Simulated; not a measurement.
# CaTiSe3: the cost of one run

Method: DFT PBE, scalar-relativistic, plane waves, PAW.

1 further run of the same task is left out (set aside as unsound or not needed). Runs told in other sessions of the task aren't counted.

**1. The system as given**

It takes space group R3m (No. 160, trigonal). Conventional cell: a = 5.726 Å, b = 5.726 Å, c = 7.069 Å, α = 90.00°, β = 90.00°, γ = 120.00°. Ba (site symmetry 3m) has 12 O at 2.78 to 2.98 Å in its first shell of neighbours. Ti (site symmetry 3m) is surrounded by 6 O at 1.87 to 2.21 Å. 

As a file:

```xyz
5
Lattice="2.8632 1.6531 2.3563 -2.8632 1.6531 2.3563 0.0000 -3.3061 2.3563" Properties=species:S:1:pos:R:3 pbc="T T T"
Ba    0.0000    0.0000    0.0246
Ti    0.0000    0.0000    3.6596
O    -1.4011    0.8089    4.5946
O     0.0000   -1.6178    4.5946
O     1.4011    0.8089    4.5946
```

It goes back to an entry of the Materials Project, which need not be the stable form.

It is the result of an earlier relaxation at this level (volume 13.38 Å³/atom; gap on the mesh: 2.63 eV).

**2. The substitution Ba → Ca, O → Se**

CaTiSe3 starts from the relaxed positions of BaTiO3, with all lengths scaled by 1.139, a guess from tabulated radii. Atoms that may carry a moment start with parallel spins.

**3. Probe: one point at the start (CaTiSe3)**

Input file input.yaml:

```yaml
crystal:
  lattice:
    - [3.2601650163, 1.8822571497, 2.682987325]
    - [-3.2601650163, 1.8822571497, 2.682987325]
    - [0.0, -3.7645142995, 2.682987325]
  atoms:
    - { symbol: Ca, position: [0.0034746585, 0.0034746585, 0.0034746585] }
    - { symbol: Ti, position: [0.5177065123, 0.5177065123, 0.5177065123], spin: 1.0 }
    - { symbol: Se, position: [0.4868572253, 0.9762053787, 0.4868572253] }
    - { symbol: Se, position: [0.4868572253, 0.4868572253, 0.9762053787] }
    - { symbol: Se, position: [0.9762053787, 0.4868572253, 0.4868572253] }
basis:
  ecutwfc: 420
kpoints:
  mp_grid: { grid: [6, 6, 6] }
hamiltonian:
  xc: pbe
scf:
  occupations: { method: gaussian, width: 0.1 }
  lower_state_search: "off"
output:
  forces: true
  stress: true
  eigenvalues: true
  populations: true
magnetization:
  spin_polarized: true
```

Started as:

```sh
> dft run input.yaml --threads 1 --pin off --max-ram 2560MiB --backend cpu --events-out ev --progress --plain --runs-dir out
```

**Question.** How long does this run take on 1 thread of Arm Neoverse V1, shared host, and how much memory does it need?

About 52 s, with a peak of 0.46 GiB.
